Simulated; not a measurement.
# Trans-NiH2(CO)2 (C₂H₂NiO₂): Born-Oppenheimer dynamics

What does trans-NiH2(CO)2 (C₂H₂NiO₂) do in its first 60 fs with a Nosé-Hoover thermostat, with the temperature set to 500 K?

The runs use an electronic-structure code, Gaussian basis; BLYP/def2-SVP.

## Step 1: The geometry

The structure was relaxed beforehand with PBE-D4/def2-SVP.

7 atoms, charge 0, spin multiplicity 1.

Atoms are counted from 1 here; the program's logs count them from 0.

Bond lengths: Ni1–H2 1.510 Å, Ni1–C3 1.754 Å, Ni1–H5 1.510 Å, Ni1–C6 1.754 Å, C3–O4 1.153 Å, C6–O7 1.153 Å. Angles: H2–Ni1–C3 90.0°, H2–Ni1–H5 180.0°, H2–Ni1–C6 89.9°, C3–Ni1–H5 90.0°, C3–Ni1–C6 179.4°, H5–Ni1–C6 90.1°, Ni1–C3–O4 179.7°, Ni1–C6–O7 179.7°.

## Step 2: Dynamics

The input, in.yaml:

```yaml
crystal:
  periodic: [false, false, false]
  atoms:
    - {symbol: Ni, position_ang: [-0.001689, 0.000020, 0.008823]}
    - {symbol: H, position_ang: [1.508198, 0.005289, 0.035139]}
    - {symbol: C, position_ang: [-0.006758, 1.753573, -0.005013]}
    - {symbol: O, position_ang: [-0.009544, 2.906376, -0.019548]}
    - {symbol: H, position_ang: [-1.511611, -0.005482, -0.016430]}
    - {symbol: C, position_ang: [0.007009, -1.753461, 0.003321]}
    - {symbol: O, position_ang: [0.014406, -2.906304, -0.006291]}
basis:
  gaussian: {orbitals: def2-SVP}
hamiltonian: {xc: {name: BLYP}}
md: {timestep: 2 fs, n_steps: 30, ensemble: nvt_nose_hoover, temperature: 500, initial_velocities: maxwell_boltzmann, seed: 748}
scf: {omitted_lower_state_checks: [starts]}
```

Run with:

```bash
$ dft run in.yaml --threads 2 --pin off --events-out ev --progress --plain --max-ram 4352MiB
```

Output:

```text
Functional definition: BLYP
  name "BLYP"
  cite "Becke, Phys. Rev. A 38, 3098 (1988) doi:10.1103/PhysRevA.38.3098"
  cite "Lee, Yang & Parr, Phys. Rev. B 37, 785 (1988) doi:10.1103/PhysRevB.37.785"
  parameter beta = 0.0042
  parameter a = 0.04918
  parameter b = 0.132
  parameter c = 0.2533
  parameter d = 0.349
  exchange = b88_x(beta = beta)
  correlation = lyp_c(a = a, b = b, c = c, d = d)
these checks for a lower state are left out or cut short: starts
1110 factors; their error is unknown
mean field evaluation 1: about -47231.8838 eV, gradient 4.5e1 eV
mean field evaluation 2: about -47031.2181 eV, gradient 3.7e2 eV
mean field evaluation 4: about -47233.8037 eV, gradient 3.3e1 eV
mean field evaluation 8: about -47235.7128 eV, gradient 1.1e-1 eV
mean field evaluation 16: about -47235.6754 eV, gradient 1.5e-3 eV
mean field -47235.67540704 eV, -1735.8790537178 hartree, gradient 3.2e-5 eV, S^2 0.000000; 0 other end points of the search recorded, 0 dependent functions left out
the calculation of the forces begins
reference -47235.67575071 eV, -1735.8790663477 hartree; 29, 29 occupied and 68, 68 virtual orbitals, 1110 factors
md step     0: t =     0.00 fs  T =   500.0 K  F+E_penalty+E_count = -47235.67540704 eV  E_kin = 0.323150 eV  conserved = -47235.35225704 eV  (31 SCF iters)
these checks for a lower state are left out or cut short: starts, cluster_reference, orbital_swaps, neighbouring_geometries, increment
1110 factors; their error is unknown
mean field -47235.59854696 eV, -1735.8762291623 hartree, gradient 1.6e-5 eV, S^2 0.000000; 0 other end points of the search recorded, 0 dependent functions left out
the calculation of the forces begins
reference -47235.59889010 eV, -1735.8762417723 hartree; 29, 29 occupied and 68, 68 virtual orbitals, 1110 factors
md step     1: t =     2.00 fs  T =   397.5 K  F+E_penalty+E_count = -47235.59854696 eV  E_kin = 0.256934 eV  conserved = -47235.34161841 eV  (35 SCF iters)
these checks for a lower state are left out or cut short: starts, cluster_reference, orbital_swaps, neighbouring_geometries, increment
1110 factors; their error is unknown
mean field evaluation 32: about -47235.5182 eV, gradient 8.6e-4 eV
mean field -47235.51824032 eV, -1735.8732779475 hartree, gradient 2.0e-5 eV, S^2 0.000000; 0 other end points of the search recorded, 0 dependent functions left out
the calculation of the forces begins
reference -47235.51858335 eV, -1735.8732905538 hartree; 29, 29 occupied and 68, 68 virtual orbitals, 1110 factors
md step     2: t =     4.00 fs  T =   287.8 K  F+E_penalty+E_count = -47235.51824032 eV  E_kin = 0.186029 eV  conserved = -47235.33225585 eV  (35 SCF iters)
[... from here on, the SCF cycles and remarks between the steps are left out ...]
md step     3: t =     6.00 fs  T =   341.3 K  F+E_penalty+E_count = -47235.56237320 eV  E_kin = 0.220578 eV  conserved = -47235.34194090 eV  (36 SCF iters)
md step     4: t =     8.00 fs  T =   388.6 K  F+E_penalty+E_count = -47235.60116366 eV  E_kin = 0.251169 eV  conserved = -47235.35031825 eV  (36 SCF iters)
md step     5: t =    10.00 fs  T =   270.3 K  F+E_penalty+E_count = -47235.51593112 eV  E_kin = 0.174669 eV  conserved = -47235.34178788 eV  (36 SCF iters)
md step     6: t =    12.00 fs  T =   149.9 K  F+E_penalty+E_count = -47235.42780538 eV  E_kin = 0.096905 eV  conserved = -47235.33160239 eV  (36 SCF iters)
md step     7: t =    14.00 fs  T =   204.9 K  F+E_penalty+E_count = -47235.47236020 eV  E_kin = 0.132421 eV  conserved = -47235.34085670 eV  (36 SCF iters)
md step     8: t =    16.00 fs  T =   282.2 K  F+E_penalty+E_count = -47235.52923738 eV  E_kin = 0.182393 eV  conserved = -47235.34813200 eV  (35 SCF iters)
md step     9: t =    18.00 fs  T =   235.8 K  F+E_penalty+E_count = -47235.49162119 eV  E_kin = 0.152378 eV  conserved = -47235.34098383 eV  (36 SCF iters)
md step    10: t =    20.00 fs  T =   189.3 K  F+E_penalty+E_count = -47235.45485852 eV  E_kin = 0.122321 eV  conserved = -47235.33470876 eV  (36 SCF iters)
md step    11: t =    22.00 fs  T =   265.1 K  F+E_penalty+E_count = -47235.50872915 eV  E_kin = 0.171350 eV  conserved = -47235.34008694 eV  (36 SCF iters)
md step    12: t =    24.00 fs  T =   360.9 K  F+E_penalty+E_count = -47235.57763920 eV  E_kin = 0.233244 eV  conserved = -47235.34791948 eV  (34 SCF iters)
md step    13: t =    26.00 fs  T =   330.8 K  F+E_penalty+E_count = -47235.55318078 eV  E_kin = 0.213826 eV  conserved = -47235.34383688 eV  (34 SCF iters)
md step    14: t =    28.00 fs  T =   262.3 K  F+E_penalty+E_count = -47235.49844798 eV  E_kin = 0.169526 eV  conserved = -47235.33428277 eV  (34 SCF iters)
md step    15: t =    30.00 fs  T =   312.5 K  F+E_penalty+E_count = -47235.53696899 eV  E_kin = 0.201971 eV  conserved = -47235.34128417 eV  (35 SCF iters)
md step    16: t =    32.00 fs  T =   367.6 K  F+E_penalty+E_count = -47235.57806821 eV  E_kin = 0.237555 eV  conserved = -47235.34796565 eV  (36 SCF iters)
md step    17: t =    34.00 fs  T =   297.4 K  F+E_penalty+E_count = -47235.52464650 eV  E_kin = 0.192233 eV  conserved = -47235.34106102 eV  (15 SCF iters)
md step    18: t =    36.00 fs  T =   220.3 K  F+E_penalty+E_count = -47235.46740900 eV  E_kin = 0.142412 eV  conserved = -47235.33463550 eV  (35 SCF iters)
md step    19: t =    38.00 fs  T =   258.0 K  F+E_penalty+E_count = -47235.49620788 eV  E_kin = 0.166771 eV  conserved = -47235.34006556 eV  (34 SCF iters)
md step    20: t =    40.00 fs  T =   314.1 K  F+E_penalty+E_count = -47235.53789665 eV  E_kin = 0.203000 eV  conserved = -47235.34678925 eV  (35 SCF iters)
md step    21: t =    42.00 fs  T =   265.3 K  F+E_penalty+E_count = -47235.50024414 eV  E_kin = 0.171492 eV  conserved = -47235.34199159 eV  (36 SCF iters)
md step    22: t =    44.00 fs  T =   210.5 K  F+E_penalty+E_count = -47235.45508104 eV  E_kin = 0.136037 eV  conserved = -47235.33345444 eV  (36 SCF iters)
md step    23: t =    46.00 fs  T =   290.1 K  F+E_penalty+E_count = -47235.51284755 eV  E_kin = 0.187515 eV  conserved = -47235.34106050 eV  (35 SCF iters)
md step    24: t =    48.00 fs  T =   375.9 K  F+E_penalty+E_count = -47235.57324378 eV  E_kin = 0.242914 eV  conserved = -47235.34789564 eV  (36 SCF iters)
md step    25: t =    50.00 fs  T =   335.8 K  F+E_penalty+E_count = -47235.53804856 eV  E_kin = 0.216999 eV  conserved = -47235.34064372 eV  (36 SCF iters)
md step    26: t =    52.00 fs  T =   293.0 K  F+E_penalty+E_count = -47235.50278495 eV  E_kin = 0.189381 eV  conserved = -47235.33485846 eV  (14 SCF iters)
md step    27: t =    54.00 fs  T =   356.3 K  F+E_penalty+E_count = -47235.54809036 eV  E_kin = 0.230268 eV  conserved = -47235.34128255 eV  (35 SCF iters)
md step    28: t =    56.00 fs  T =   408.1 K  F+E_penalty+E_count = -47235.58549376 eV  E_kin = 0.263748 eV  conserved = -47235.34764411 eV  (35 SCF iters)
md step    29: t =    58.00 fs  T =   330.2 K  F+E_penalty+E_count = -47235.52639452 eV  E_kin = 0.213440 eV  conserved = -47235.34126833 eV  (35 SCF iters)
these checks for a lower state are left out or cut short: starts, cluster_reference, orbital_swaps, neighbouring_geometries, increment
1110 factors; their error is unknown
mean field -47235.46399672 eV, -1735.8712845319 hartree, gradient 1.6e-5 eV, S^2 0.000000; 0 other end points of the search recorded, 0 dependent functions left out
the calculation of the forces begins
reference -47235.46433821 eV, -1735.8712970814 hartree; 29, 29 occupied and 68, 68 virtual orbitals, 1110 factors
these checks for a lower state are left out or cut short: starts
1110 factors; their error is unknown
mean field -47235.46399672 eV, -1735.8712845319 hartree, gradient 1.7e-5 eV, S^2 0.000000; 0 other end points of the search recorded, 0 dependent functions left out
the calculation of the forces begins
reference -47235.46433821 eV, -1735.8712970814 hartree; 29, 29 occupied and 68, 68 virtual orbitals, 1110 factors
md step    30: t =    60.00 fs  T =   249.3 K  F+E_penalty+E_count = -47235.46399672 eV  E_kin = 0.161146 eV  conserved = -47235.33312767 eV  (15 SCF iters)
Total energy: -47235.46433821 eV, -1735.8712970814 hartree
Atom 0 at    -0.104592    -0.018751     0.111954 Å, force    -0.443263     0.857362    -0.459678 eV/Å
Atom 1 at     1.367649     0.159201    -0.001464 Å, force     0.449781    -0.143867     0.069372 eV/Å
Atom 2 at     0.015006     1.748173    -0.094670 Å, force     0.104398     2.461794     0.268597 eV/Å
Atom 3 at     0.183336     2.916249    -0.154615 Å, force    -0.343962    -2.616777    -0.038266 eV/Å
Atom 4 at    -1.610869    -0.185526     0.123825 Å, force    -0.086811     0.151923     0.082328 eV/Å
Atom 5 at     0.013402    -1.748190    -0.050767 Å, force    -0.179084     4.009825     0.584156 eV/Å
Atom 6 at     0.193002    -2.845572    -0.148184 Å, force     0.498941    -4.720260    -0.506510 eV/Å
Dipole moment:     0.049216    -0.081863     0.042205 e Å
Checks for a lower state left out: starts
```

It took 71 s on 2 threads of Intel Xeon Platinum 8375C at 2.90GHz, shared host.

## Step 3: Frames and traces

One row in 2; energies are counted from the first frame:

```tsv
time (fs)	T (K)	potential (meV)	conserved (meV)	Ni1–H2 (Å)
0.0	500	0.0	0.00	1.510
4.0	288	157.2	20.00	1.446
8.0	389	74.2	1.94	1.517
12.0	150	247.6	20.66	1.602
16.0	282	146.2	4.12	1.584
20.0	189	220.5	17.55	1.491
24.0	361	97.8	4.34	1.462
28.0	262	177.0	17.97	1.541
32.0	368	97.3	4.29	1.597
36.0	220	208.0	17.62	1.556
40.0	314	137.5	5.47	1.482
44.0	210	220.3	18.80	1.492
48.0	376	102.2	4.36	1.560
52.0	293	172.6	17.40	1.576
56.0	408	89.9	4.61	1.524
60.0	249	211.4	19.13	1.487
```

Positions (Å) and forces (eV/Å) at 60.0 fs:

```xyz
7

Ni   -0.105   -0.019    0.112   -0.443    0.857   -0.460
H     1.368    0.159   -0.001    0.450   -0.144    0.069
C     0.015    1.748   -0.095    0.104    2.462    0.269
O     0.183    2.916   -0.155   -0.344   -2.617   -0.038
H    -1.611   -0.186    0.124   -0.087    0.152    0.082
C     0.013   -1.748   -0.051   -0.179    4.010    0.584
O     0.193   -2.846   -0.148    0.499   -4.720   -0.507
```

## Step 4: Results

```
                              quantity                          value
                                length             30 steps of 2.0 fs
     temperature, first and last frame                     500, 249 K
              temperature, second half  mean 305 K, from 210 to 408 K
                swing of the potential                        248 meV
largest change of the conserved energy                      20.66 meV
                       range of Ni1–H2               1.446 to 1.608 Å
```

In words: From 500 K at the start the temperature swings between 150 and 500 K: with 7 atoms it has no steady value yet; starting near a minimum, about half of the kinetic energy flows into the potential. The conserved energy moves by 20.66 meV, 8.3 % of the potential's swing: the step is long for the fastest motion. Ni1–H2 swings most, by 0.16 Å; no bond breaks. A run of 60 fs gives no averages.
